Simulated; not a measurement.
# WC: field gradients as cell or settings change, part 2 of 3

More tests of how the quadrupolar parameters of WC respond to changes of cell, atoms or settings. The cell is a structure deposited in the COD. Its positions were relaxed in an earlier run. Planned: ions relaxed at fixed cell; functional r2SCAN at the relaxed positions; a check of xc_grid; z stretched by -3 %, ions relaxed.

DFT, PBE, plane-wave PAW, default files, scalar-relativistic, frozen cores, as far as a step names no other. The steps go on from the part before.

### 3 Functional r2SCAN at the relaxed positions

Contents of input.yaml:

```yaml
crystal:
  lattice:
    - [2.8982, 0.0, 0.0]
    - [-1.4491, 2.5099148252, 0.0]
    - [0.0, 0.0, 2.8314]
  atoms:
    - { symbol: W, position: [0.0, 0.0, 0.0], spin: 2.0 }
    - { symbol: C, position: [0.6666666667, 0.3333333333, 0.5] }
magnetization:
  spin_polarized: true
kpoints:
  mp_grid: { grid: [18, 18, 16] }
scf:
  occupations: { method: fermi_dirac, width: 0.05 }
hamiltonian:
  xc: r2scan
  pseudopotentials: { kind: paw, frozen_core: stored }
output:
  forces: true
  stress: true
  populations: true
  efg: {}
  write_density: true
  write_potential: true
  elf: true
  volumetric_format: npy
```

Command:

```
$ dft run input.yaml --threads 1 --pin off --max-ram 3072MiB --backend cpu --events-out ev --progress --plain --runs-dir out
```

What it wrote:

```text
Warning: RAYON_NUM_THREADS=1 ignored (pool sized by the plan → 1); use --threads N
W: output.efg is read without spin–orbit coupling, which moves field gradients at and beside such atoms by some per cent and up to a factor of two; PAW files take it under magnetization.noncollinear and magnetization.spin_orbit
Engine: dft, x86_64-unknown-linux-gnu
Pseudopotentials: kind: paw
Pseudopotential: W, paw, valence charge 14, recommended cutoff 500 eV (meta_gga), W.paw
Pseudopotential: C, paw, valence charge 4, recommended cutoff 500 eV (meta_gga), C.paw
Functional definition: r2SCAN
  parameter k0 = 0.174
  parameter k1 = 0.065
  parameter a1 = 4.9479
  exchange = r2scan_x(k0 = k0, k1 = k1, a1 = a1)
  correlation = r2scan_c
Crystal: 2 atoms, lattice volume = 20.596 Å³
Basis set: ecut = 500 eV, 527 PW (Γ), exchange–correlation on 96×96×96 points (64 copies of the dense FFT grid, shifted against one another)
Bands: 14, of which v1, the nominal top of the filled ones, is band 9 counted from 1 (8 counted from 0)
Symmetry: 12 space group operations
Space group: P-6m2 (ITA 187), of the structure as read, at distance tolerance 2.7e-5 Å
Magnetic group: BNS 187.209 (UNI 1439), of the structure as read, at distance tolerance 2.7e-5 Å
k-points: 333 of 5184 (time reversal used)
Non-local potential: W, projectors of the file, l = 0: 3, l = 1: 2, l = 2: 2, l = 3: 1
Non-local potential: C, projectors of the file, l = 0: 2, l = 1: 2, l = 2: 1
PAW form: soft (Blöchl's): semilocal exchange-correlation on the pseudo side does not see the compensation charge
PAW frozen core: W, as the file was generated: the input asks for it (`frozen_core: stored`)
PAW frozen core: C, as the file was generated: the input asks for it (`frozen_core: stored`)
PAW one-centre angular grid: W, 590 points (default); XC on 160 Gauss nodes
PAW one-centre angular grid: C, 302 points (default); XC on 239 of its mesh's 2573 points in the sphere
Initial density: superposition of atomic densities (chi_scale 0.1, normalization cell)
Starting moments: Σ|m| = 2 μB on 1 of 2 sites
Initial wavefunctions: pseudopotential atomic-orbital guess
Functional: x = r2scan, c = r2scan; τ floored in thin density (d = 2e-4 eV/Å³)
SCF iter   1: F=—  HF=-10648.954914 eV  |F-HF|=—  |Δ(HF+E_count)|=         —  Δρ=8.43e-2 (↑8.43e-2 ↓7.32e-2)  dr2=4.34e0  dr2_τ=1.80e-1  dr2_m=4.40e-1  M=0.385 μB ∫|m|=0.792 μB  β_m=0.37  ethr=3.10e-3  ⟨swp⟩=5.9  Hψ=48434  notcnv=0
Mixer restart at iter 1: flushing history
preconditioner: auto → none  [metal: Δε(μ)=0.003 eV  Ē_g=12.601 eV  σ=0.050 eV  W_gap=0.02  n_scr=8 (ndim 8)  ℏωp=25.9 eV  f_vac=0.000  D(μ)=0.66/eV (n_scr^D=2)  sad-step TF]
SCF iter   2: F=—  HF=-10648.803256 eV  |F-HF|=—  |Δ(HF+E_count)|=   1.52e-1  Δρ=5.89e-2 (↑5.89e-2 ↓4.73e-2)  dr2=1.80e0  dr2_τ=1.29e-2  dr2_m=2.24e-1  M=0.241 μB ∫|m|=0.662 μB  β_m=0.33  ethr=3.10e-3  ⟨swp⟩=2.4  Hψ=19694  notcnv=0  defer=446  κ⁻¹=1.0e0(r=1)
SCF iter   3: F=—  HF=-10648.958173 eV  |F-HF|=—  |Δ(HF+E_count)|=   1.55e-1  Δρ=1.81e-2 (↑1.81e-2 ↓1.53e-2)  dr2=3.91e-2  dr2_τ=3.28e-3  dr2_m=3.04e-2  M=0.092 μB ∫|m|=0.426 μB  β_m=0.39  ethr=3.10e-3  ⟨swp⟩=3.0  Hψ=18000  notcnv=0  defer=446  κ⁻¹=7.7e-2(r=2)
SCF iter   4: F=—  HF=-10649.277557 eV  |F-HF|=—  |Δ(HF+E_count)|=         —  Δρ=1.74e-2 (↑1.60e-2 ↓1.74e-2)  dr2=1.83e-2  dr2_τ=2.01e-3  dr2_m=4.18e-2  M=0.017 μB ∫|m|=0.167 μB  β_m=0.32  ethr=2.17e-4  ⟨swp⟩=2.1  Hψ=17246  notcnv=0  defer=525
Mixer restart at iter 4: flushing history
SCF iter   5: F=—  HF=-10649.294675 eV  |F-HF|=—  |Δ(HF+E_count)|=   1.71e-2  Δρ=1.29e-2 (↑1.16e-2 ↓1.29e-2)  dr2=8.96e-3  dr2_τ=3.49e-4  dr2_m=2.31e-2  M=0.014 μB ∫|m|=0.136 μB  β_m=0.41  ethr=1.02e-4  ⟨swp⟩=1.7  Hψ=12189  notcnv=0  defer=525  κ⁻¹=1.0e0(r=1)
SCF iter   6: F=—  HF=-10649.324375 eV  |F-HF|=—  |Δ(HF+E_count)|=   2.97e-2  Δρ=3.50e-3 (↑3.02e-3 ↓3.50e-3)  dr2=2.32e-4  dr2_τ=2.67e-5  dr2_m=1.92e-3  M=0.003 μB ∫|m|=0.047 μB  β_m=0.30  ethr=4.98e-5  ⟨swp⟩=2.0  Hψ=17804  notcnv=0  defer=526  κ⁻¹=4.4e-2(r=2)
SCF iter   7: F=—  HF=-10649.326073 eV  |F-HF|=—  |Δ(HF+E_count)|=   1.70e-3  Δρ=1.74e-3 (↑1.74e-3 ↓1.68e-3)  dr2=1.68e-4  dr2_τ=7.44e-6  dr2_m=4.64e-4  M=0.001 μB ∫|m|=0.023 μB  β_m=0.32  ethr=1.29e-6  ⟨swp⟩=2.4  Hψ=17336  notcnv=0  defer=525  κ⁻¹=3.0e-3(r=3)
SCF iter   8: F=—  HF=-10649.326236 eV  |F-HF|=—  |Δ(HF+E_count)|=   1.63e-4  Δρ=3.44e-4 (↑3.44e-4 ↓3.12e-4)  dr2=9.72e-6  dr2_τ=1.54e-6  dr2_m=1.60e-5  M=-0.000 μB ∫|m|=0.005 μB  β_m=0.31  ethr=9.31e-7  ⟨swp⟩=2.5  Hψ=16599  notcnv=0  defer=535  κ⁻¹=4.5e-4(r=4)
SCF iter   9: F=—  HF=-10649.326261 eV  |F-HF|=—  |Δ(HF+E_count)|=   2.46e-5  Δρ=2.04e-4 (↑1.76e-4 ↓2.04e-4)  dr2=5.19e-6  dr2_τ=2.01e-7  dr2_m=4.97e-6  M=-0.000 μB ∫|m|=0.003 μB  β_m=0.30  ethr=5.40e-8  ⟨swp⟩=2.0  Hψ=13175  notcnv=0  defer=534  κ⁻¹=8.1e-5(r=5)
SCF iter  10: F=—  HF=-10649.326278 eV  |F-HF|=—  |Δ(HF+E_count)|=   1.68e-5  Δρ=7.43e-5 (↑5.72e-5 ↓7.43e-5)  dr2=3.80e-7  dr2_τ=4.01e-8  dr2_m=6.14e-7  M=-0.000 μB ∫|m|=0.001 μB  β_m=0.54  ethr=2.88e-8  ⟨swp⟩=2.0  Hψ=14750  notcnv=0  defer=534  κ⁻¹=1.4e-5(r=6)
SCF iter  11: F=—  HF=-10649.326280 eV  |F-HF|=—  |Δ(HF+E_count)|=   2.24e-6  Δρ=3.03e-5 (↑1.95e-5 ↓3.03e-5)  dr2=1.49e-7  dr2_τ=4.36e-9  dr2_m=6.01e-8  M=-0.000 μB ∫|m|=0.000 μB  β_m=0.36  ethr=2.11e-9  ⟨swp⟩=2.2  Hψ=15573  notcnv=0  defer=534  κ⁻¹=3.5e-6(r=7)
SCF iter  12: F=—  HF=-10649.326280 eV  |F-HF|=—  |Δ(HF+E_count)|=   4.51e-7  Δρ=5.72e-6 (↑5.72e-6 ↓5.24e-6)  dr2=1.62e-8  dr2_τ=3.47e-10  dr2_m=2.06e-9  M=0.000 μB ∫|m|=0.000 μB  β_m=0.31  ethr=8.27e-10  ⟨swp⟩=2.4  Hψ=16017  notcnv=0  defer=534  κ⁻¹=5.4e-8(r=8)
SCF iter  13: F=—  HF=-10649.326280 eV  |F-HF|=—  |Δ(HF+E_count)|=   3.82e-8  Δρ=3.56e-6 (↑3.56e-6 ↓2.95e-6)  dr2=2.87e-9  dr2_τ=1.16e-10  dr2_m=1.19e-9  M=-0.000 μB ∫|m|=0.000 μB  β_m=0.33  ethr=9.02e-11  ⟨swp⟩=2.0  Hψ=12418  notcnv=0  defer=534  κ⁻¹=6.5e-8(r=8)
SCF iter  14: F=—  HF=-10649.326280 eV  |F-HF|=—  |Δ(HF+E_count)|=   1.50e-8  Δρ=1.07e-6 (↑1.07e-6 ↓8.95e-7)  dr2=1.42e-10  dr2_τ=8.59e-12  dr2_m=9.86e-11  M=-0.000 μB ∫|m|=0.000 μB  β_m=0.46  ethr=1.59e-11  ⟨swp⟩=2.3  Hψ=14824  notcnv=0  defer=534  κ⁻¹=5.9e-8(r=8)
SCF iter  15: F=-10649.326280 eV  HF=-10649.326280 eV  |F-HF|=2.55e-11  |Δ(HF+E_count)|=   3.28e-9  Δρ=3.54e-7 (↑3.15e-7 ↓3.54e-7)  dr2=6.78e-11  dr2_τ=1.34e-12  dr2_m=7.17e-12  M=-0.000 μB ∫|m|=0.000 μB  ethr=1.00e-12  ⟨swp⟩=10.1  Hψ=54578  notcnv=0
SCF 1 converged in 15 iterations: F = -10649.326280 eV  dr2 = 6.78e-11
the search or the solves at the SCF's close seem to have found levels that the self-consistency loop had missed (the run counts 1). By its estimate they hold under 1e-12 electrons; where the run keeps them, the occupations were computed again with them
WARN: the starting moments were not kept: the SCF closed with an absolute magnetisation of 2.5e-6 μB, where they sum to 2 μB in size (1 site). That is at most 0.1 of that sum. Measured as dr2_m measures the in/out step, that magnetisation stands 1.5e-12 eV from none, at or under the dr2_threshold of 1.0e-7 eV: it is no larger than a step whose dr2_m would equal this threshold. The system may hold no moment; this SCF shows only that its start led to no more than that. To try another start: raise the starting moments (crystal.atoms[].spin, magnetization.per_species, magnetization.initial_magnetization, or on a non-collinear deck that types none of these the spinor_matrix: blocks that start its atoms; where the total moment is fixed, keep their sum and leave initial_magnetization as it is; typed ones take the place of any that the run laid by itself, positive ones on a crystal's lanthanoids without a Hubbard term where scf.initial_density.shell_occupations: [] is typed) or, if the notice of its spin-set hold's release reads "site moments contracting" or "site moments show no strong build", lengthen the hold (scf.mixing.spin_hold: { on: { confirm: 4 } }). Each may lead to a state that holds a moment. A second SCF, from the converged charge density, with the starting moments and any scf.initial_density.shell_occupations laid on it anew, would have followed, and was not run: the deck does not ask for one (magnetization.retry_lost_moments is false, the default). To let it run, set magnetization.retry_lost_moments: true and run the deck again, where that key's refused combinations let it; where memory then withholds it, that run's warning says so.
this state was not tested for a lower state beside it, because the mixer in use, unlike msr1, does not test its closes by its own steps (another_mixer; see scf.mixing.algorithm and scf.lower_state_search)
SCF converged after 15 iterations
Magnetization: -0.0000 μB (9.0000 up, 9.0000 down)
Absolute magnetization: 0.0000 μB (∫|ρ↑−ρ↓|, with the PAW one-centre terms)
Spin contamination: 0.0000 ħ² per cell (⟨S²⟩ above its minimum at these occupations)
Per-site moments (μB) at R_I (Å): [(-2.455856705605454e-7, 0.9041244317424953), (3.2421703116282097e-7, 0.9041244317424953)]
Free energy (F): -10649.326280 eV
Harris-Foulkes:  -10649.326280 eV  (|F-HF|=2.55e-11)
Internal energy: -10649.324115 eV  (E = F + TS)
E sigma→0 (E₀):  -10649.325198 eV
Entropy (-TS):   -0.002166 eV (-1.083 meV/atom)
Fermi energy:    20.638686 eV
--- Per-component energies (eV) ---
  E_band       = -72.146700
  E_kinetic    = 543.530614
  E_local      = -660.279595  (includes V_loc(G=0)·N_el)
  E_nonlocal   = 25.369811
  E_hartree    = 234.580865
  E_xc         = -298.152444
  E_vxc        = -327.354114  (∫ρ·V_xc dr)
  E_paw        = -8693.555114  (= ΣΔE_a)
  E_vpaw       = -139.298766  (= ΣTr[D̂ρ^β])
  E_aug_tail   = -0.000044  (compensation charges beyond the density's cutoff)
  E_vtau       = 16.723531  (kinetic-family band-sum trace: ∫τ·v_τ [+ j·A + Jᵃ·Aᵃ] dr)
  E_ewald      = -1800.818208
  E_smearing   = -0.002166  (= −TS)
  E_closure    = 0.000000  (closes the sum)
  Σ components = -10649.326280   (vs F -10649.326280, Δ=0.00e0)
--- Forces (eV/Å), atoms counted from 1 ---
  atom   1  W     -0.00000000     0.00000000     0.00000000
  atom   2  C     -0.00000000     0.00000000     0.00000000
  max |Σ_I F_I| component: 6.85e-16 eV/Å
--- Stress (GPa, compression-positive) ---
        4.868503       0.000000      -0.000000
        0.000000       4.868503       0.000000
       -0.000000       0.000000       3.151577
  P = ⅓ Tr σ = 4.2962 GPa (42.962 kbar)
--- PAW observables at the nuclei: V_zz in 10²¹ V/m², potentials from the cell's mean, atoms counted from 1 ---
  atom   1  W  V_zz =   -13.456395   η = 0.0000   by run symmetry: allowed
            electrostatic potential = -14818.668361 V   contact ρ = 8817989.147471 e/Å³   contact ρ_s (e/Å³): all electrons -0.000086, valence -0.000084
  atom   2  C  V_zz =    +0.068581   η = 0.0000   by run symmetry: allowed
            electrostatic potential = -431.982449 V   contact ρ = 866.023126 e/Å³   contact ρ_s (e/Å³): all electrons -0.000004, valence -0.000004
--- Band table (eV; the first three rows and the last of 666) ---
  k-point 0 ↑: bands = ["-55.2695", "-18.5921", "-18.4796", "-18.4796", "5.3521", "16.1123", "17.1327", "17.1327", "20.7237", "24.0864", "24.0864", "26.6225", "26.6225", "27.4772"]
  k-point 1 ↑: bands = ["-55.2678", "-18.6242", "-18.4768", "-18.4768", "5.4525", "16.0618", "17.1782", "17.1782", "20.7062", "23.7230", "23.7230", "26.8478", "26.8478", "27.5593"]
  k-point 2 ↑: bands = ["-55.2628", "-18.7151", "-18.4690", "-18.4690", "5.7465", "15.8587", "17.3112", "17.3112", "20.7473", "22.9555", "22.9555", "27.1736", "27.1736", "27.7873"]
  k-point 332 ↓: bands = ["-55.1502", "-19.1768", "-19.0155", "-18.9648", "8.9073", "13.1501", "14.9778", "18.9179", "19.9030", "25.2556", "27.3907", "28.6432", "30.4852", "31.2991"]
--- Löwdin populations: 2 sites ---
  site symbol       q [e]    m [muB]
     0      W     13.1688    -0.0000
     1      C      4.7460     0.0000
  spilling = 0.004732 (of n_electrons = 18.000000)
```

Run time: 3.8 min. Hardware: 1 thread of Intel Xeon at 2.50GHz (Skylake/Cascade Lake), shared host; peak memory 0.67 GiB.

At the end: no gap over 0.1 eV on the mesh, largest force 0.000 eV/Å, pressure 4.3 GPa.

What changed since step 2 (V_zz in 10²¹ V/m²):

```tsv
site	atoms	V_zz, PBE, rigid cores	V_zz, r2SCAN, rigid cores	η, PBE, rigid cores	η, r2SCAN, rigid cores
W	1	-13.54	-13.46	0.00	0.00
C	2	0.081	0.069	0.00	0.00
```

The sizes of the gradients above 0.15 moved by 0.6 % at W (-13.542 to -13.456). The cutoff follows the datasets, from 420 to 500 eV. With rigid cores the core electrons don't respond to the crystal's field.

Density in a lattice plane of the grid's cell (edges 2.90 and 2.83 Å, at 0.000 of the third edge), which holds W.

Values in e/Å³, 12 rows by 12 columns:
```
4.73 5.11 4.25 2.10 0.68 0.40 0.35 0.40 0.68 2.10 4.25 5.11
4.82 4.33 2.90 1.32 0.53 0.39 0.36 0.39 0.53 1.32 2.90 4.33
2.68 2.23 1.37 0.71 0.45 0.41 0.40 0.41 0.45 0.71 1.37 2.23
0.87 0.76 0.57 0.46 0.44 0.46 0.46 0.46 0.44 0.46 0.57 0.76
0.44 0.43 0.41 0.42 0.46 0.51 0.53 0.51 0.46 0.42 0.41 0.43
0.38 0.38 0.38 0.42 0.47 0.53 0.55 0.53 0.47 0.42 0.38 0.38
0.44 0.43 0.41 0.42 0.46 0.51 0.53 0.51 0.46 0.42 0.41 0.43
0.87 0.76 0.57 0.46 0.44 0.46 0.46 0.46 0.44 0.46 0.57 0.76
2.68 2.23 1.37 0.71 0.45 0.41 0.40 0.41 0.45 0.71 1.37 2.23
4.82 4.33 2.90 1.32 0.53 0.39 0.36 0.39 0.53 1.32 2.90 4.33
4.73 5.11 4.25 2.10 0.68 0.40 0.35 0.40 0.68 2.10 4.25 5.11
3.50 4.73 4.71 2.49 0.78 0.41 0.35 0.41 0.78 2.49 4.71 4.73
```
Columns run along the first of these edges and rows up along the second, over one cell in 12 and 12 even steps from the bottom left corner. Atoms in the plane (fractional): W at (1.00, 0.00).

ELF in the same plane.

Ten even steps from '0' (0.00) to '9' (0.75):
```
124789753334443335798742
456898643334443334689865
788987532334443323578988
999875322345554322357999
887653323456665432335678
655432334567776543323455
333223356778887765332233
222334567888888876543322
333445678888888887654433
344455678888888887655444
333445678888888887654433
222334567888888876543322
333223356778887765332233
655432334567776543323455
887653323456665432335678
999875322345554322357999
788987532334443323578988
456898643334443334689865
124789753334443335798742
013689863334443336898631
```
Columns run along the first of these edges and rows up along the second, over one cell in 24 and 20 even steps from the bottom left corner. Atoms in the plane (fractional): W at (1.00, 0.00).

Both are smooth fields of the valence electrons: close to the nuclei they are not physical.

Maxima of ELF outside the ion cores: 0.81 beside C, off the lines to its neighbours, 0.7 Å from C; 0.69 between the atoms, 1.7 Å from W.

(Part 2 of 3 ends here.)
